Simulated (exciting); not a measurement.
# Hf (Im-3m) in exciting: equation of state, part 2 of 2

exciting sodium.

## Step 8: Equation of state, PBE, 24.93 Å³/atom (volume scaled by 1.06)

input.xml reads:

```xml
<input>
  <title>Hf</title>
  <structure speciespath="./" tshift="false">
    <crystal scale="1">
      <basevect>-3.477854122553 3.477854122553 3.477854122553</basevect>
      <basevect>3.477854122553 -3.477854122553 3.477854122553</basevect>
      <basevect>3.477854122553 3.477854122553 -3.477854122553</basevect>
    </crystal>
    <species speciesfile="Hf.xml" rmt="2.3">
      <atom coord="0.000000000000 0.000000000000 0.000000000000"/>
    </species>
  </structure>
  <groundstate do="fromscratch" ngridk="10 10 10" rgkmax="9" gmaxvr="14" lmaxapw="10" lmaxmat="10" lmaxvr="8" xctype="GGA_PBE" stype="Fermi Dirac" swidth="0.00183747" nempty="12" ValenceRelativity="iora*" epsengy="1e-05" epspot="1e-05" maxscl="60" outputlevel="normal"/>
</input>
```

Potentials or basis: all-electron LAPW+lo, shipped species files, valence relativity iora*.

Run with:

```bash
$ OMP_NUM_THREADS=1 exciting_smp
```

INFO.OUT:

```text
================================================================================
EXCITING SODIUM started
[... 10 lines left out ...]

 Lattice vectors (cartesian) :
     -3.4778541226      3.4778541226      3.4778541226
      3.4778541226     -3.4778541226      3.4778541226
      3.4778541226      3.4778541226     -3.4778541226

 Reciprocal lattice vectors (cartesian) :
     -0.0000000000      0.9033135212      0.9033135212
      0.9033135212     -0.0000000000      0.9033135212
      0.9033135212      0.9033135212     -0.0000000000

 Unit cell volume                           :     168.2651110457
 Brillouin zone volume                      :       1.4741630746

 Species :    1 (Hf)
     parameters loaded from                 :    Hf.xml
     name                                   :    hafnium
     nuclear charge                         :     -72.00000000
     electronic charge                      :      72.00000000
     atomic mass                            :  325367.36570000
     muffin-tin radius                      :       2.30000000
     # of radial points in muffin-tin       :     450

     atomic positions (lattice) :
       1 :   0.00000000  0.00000000  0.00000000

 Total number of atoms per unit cell        :       1

 Spin treatment                             :    spin-unpolarised

 Number of Bravais lattice symmetries       :      48
 Number of crystal symmetries               :      48

 k-point grid                               :      10   10   10
 Total number of k-points                   :      47
 k-point set is reduced with crystal symmetries

 R^MT_min * |G+k|_max (rgkmax)              :       9.00000000
 Species with R^MT_min                      :       1 (Hf)
 Maximum |G+k| for APW functions            :       3.91304348
 Maximum |G| for potential and density      :      14.00000000

 G-vector grid sizes                        :      27    27    27
 Total number of G-vectors                  :    7803

 Maximum angular momentum used for
     APW functions                          :      10
     computing H and O matrix elements      :      10
     potential and density                  :       8
     inner part of muffin-tin               :       2

 Total nuclear charge                       :     -72.00000000
 Total electronic charge                    :      72.00000000
 Total core charge                          :      46.00000000
 Total valence charge                       :      26.00000000

 Number of empty states                     :      12
 Total number of valence states             :      26

 Maximum Hamiltonian size                   :     205
 Maximum number of plane-waves              :     178
 Total number of local-orbitals             :      27

 Exchange-correlation type                  :      20
[... 23 lines left out ...]
+ SCF iteration number :    1                                                  +
++++++++++++++++++++++++++++++++++++++++++++++++++++++++++++++++++++++++++++++++
 Total energy                               :    -15087.78680305
 _______________________________________________________________
 Fermi energy                               :         0.34151575
 Kinetic energy                             :     16895.80694056
 Coulomb energy                             :    -31673.90700310
 Exchange energy                            :      -305.36008329
 Correlation energy                         :        -4.32665722

 DOS at Fermi energy (states/Ha/cell)       :        57.94837300

 Electron charges :
     core                                   :        46.00000000
     core leakage                           :         0.00001584
     valence                                :        26.00000000
     interstitial                           :         3.03738528
     charge in muffin-tin spheres :
                  atom     1    Hf          :        68.96261472
     total charge in muffin-tins            :        68.96261472
     total charge                           :        72.00000000

++++++++++++++++++++++++++++++++++++++++++++++++++++++++++++++++++++++++++++++++
+ SCF iteration number :    2                                                  +
++++++++++++++++++++++++++++++++++++++++++++++++++++++++++++++++++++++++++++++++
 Total energy                               :    -15095.19285198
 _______________________________________________________________
 Fermi energy                               :         0.33863236
 Kinetic energy                             :     16891.35409977
 Coulomb energy                             :    -31676.71702168
 Exchange energy                            :      -305.50204749
 Correlation energy                         :        -4.32788258

 DOS at Fermi energy (states/Ha/cell)       :        59.15397218

 Electron charges :
     core                                   :        46.00000000
     core leakage                           :         0.00001547
     valence                                :        26.00000000
     interstitial                           :         2.99133951
     charge in muffin-tin spheres :
                  atom     1    Hf          :        69.00866049
     total charge in muffin-tins            :        69.00866049
     total charge                           :        72.00000000
[... 271 lines left out ...]
 RMS change in effective potential (target) :  0.133613E-07  ( 0.100000E-04)
 Absolute change in total energy   (target) :  0.127432E-05  ( 0.100000E-04)
 Charge distance                   (target) :  0.566397E-09  ( 0.100000E-04)

++++++++++++++++++++++++++++++++++++++++++++++++++++++++++++++++++++++++++++++++
+ SCF iteration number :   13                                                  +
++++++++++++++++++++++++++++++++++++++++++++++++++++++++++++++++++++++++++++++++
 Total energy                               :    -15097.82430955
 _______________________________________________________________
 Fermi energy                               :         0.33576598
 Kinetic energy                             :     16888.66290324
 Coulomb energy                             :    -31676.62188419
 Exchange energy                            :      -305.53720700
 Correlation energy                         :        -4.32812161

 DOS at Fermi energy (states/Ha/cell)       :        58.55812514

 Electron charges :
     core                                   :        46.00000000
     core leakage                           :         0.00001533
     valence                                :        26.00000000
     interstitial                           :         2.93619451
     charge in muffin-tin spheres :
                  atom     1    Hf          :        69.06380549
     total charge in muffin-tins            :        69.06380549
     total charge                           :        72.00000000

 RMS change in effective potential (target) :  0.207415E-07  ( 0.100000E-04)
 Absolute change in total energy   (target) :  0.648183E-05  ( 0.100000E-04)
 Charge distance                   (target) :  0.256525E-08  ( 0.100000E-04)

++++++++++++++++++++++++++++++++++++++++++++++++++++++++++++++++++++++++++++++++
| Convergency criteria checked for the last 2 iterations                       +
| Convergence targets achieved. Performing final SCF iteration                 +
++++++++++++++++++++++++++++++++++++++++++++++++++++++++++++++++++++++++++++++++
 Total energy                               :    -15097.82430495
 _______________________________________________________________
 Fermi energy                               :         0.33576597
 Kinetic energy                             :     16888.66290564
 Coulomb energy                             :    -31676.62188210
 Exchange energy                            :      -305.53720689
 Correlation energy                         :        -4.32812160

 DOS at Fermi energy (states/Ha/cell)       :        58.55814941

 Electron charges :
     core                                   :        46.00000000
     core leakage                           :         0.00001533
     valence                                :        26.00000000
     interstitial                           :         2.93619459
     charge in muffin-tin spheres :
                  atom     1    Hf          :        69.06380541
     total charge in muffin-tins            :        69.06380541
     total charge                           :        72.00000000

++++++++++++++++++++++++++++++++++++++++++++++++++++++++++++++++++++++++++++++++
[... 12 lines left out ...]
| EXCITING SODIUM stopped                                                      =
================================================================================
```

What came out:

- Free energy: -410832.7463 eV
- Band gap on the k mesh: none (metal or under the smearing width)
- All electrons inside the program's atomic spheres: Hf 69.06 (radii Hf 2.3 bohr)

Caveat: the log's total energy holds no entropy term; the free energy is that total less TS from the occupations.

## Step 9: Equation of state, PBE

Potentials or basis: all-electron LAPW+lo, shipped species files, valence relativity iora*.

This step only gathers the single runs of the series.

What came out:

```
Equilibrium volume                      : 22.31 Å³/atom
Bulk modulus                            : 108 GPa
Pressure derivative of the bulk modulus : 4.7 (rough: it moves with the points fitted)
```

Energy against volume, from the lowest point:
```csv
volume (Å³/atom),energy (meV/atom)
22.112,0.00
22.582,0.43
23.052,7.29
23.523,19.22
23.993,36.42
24.464,58.22
24.934,83.30
```

The run has no spin-orbit coupling, so splittings on Hf are missing.
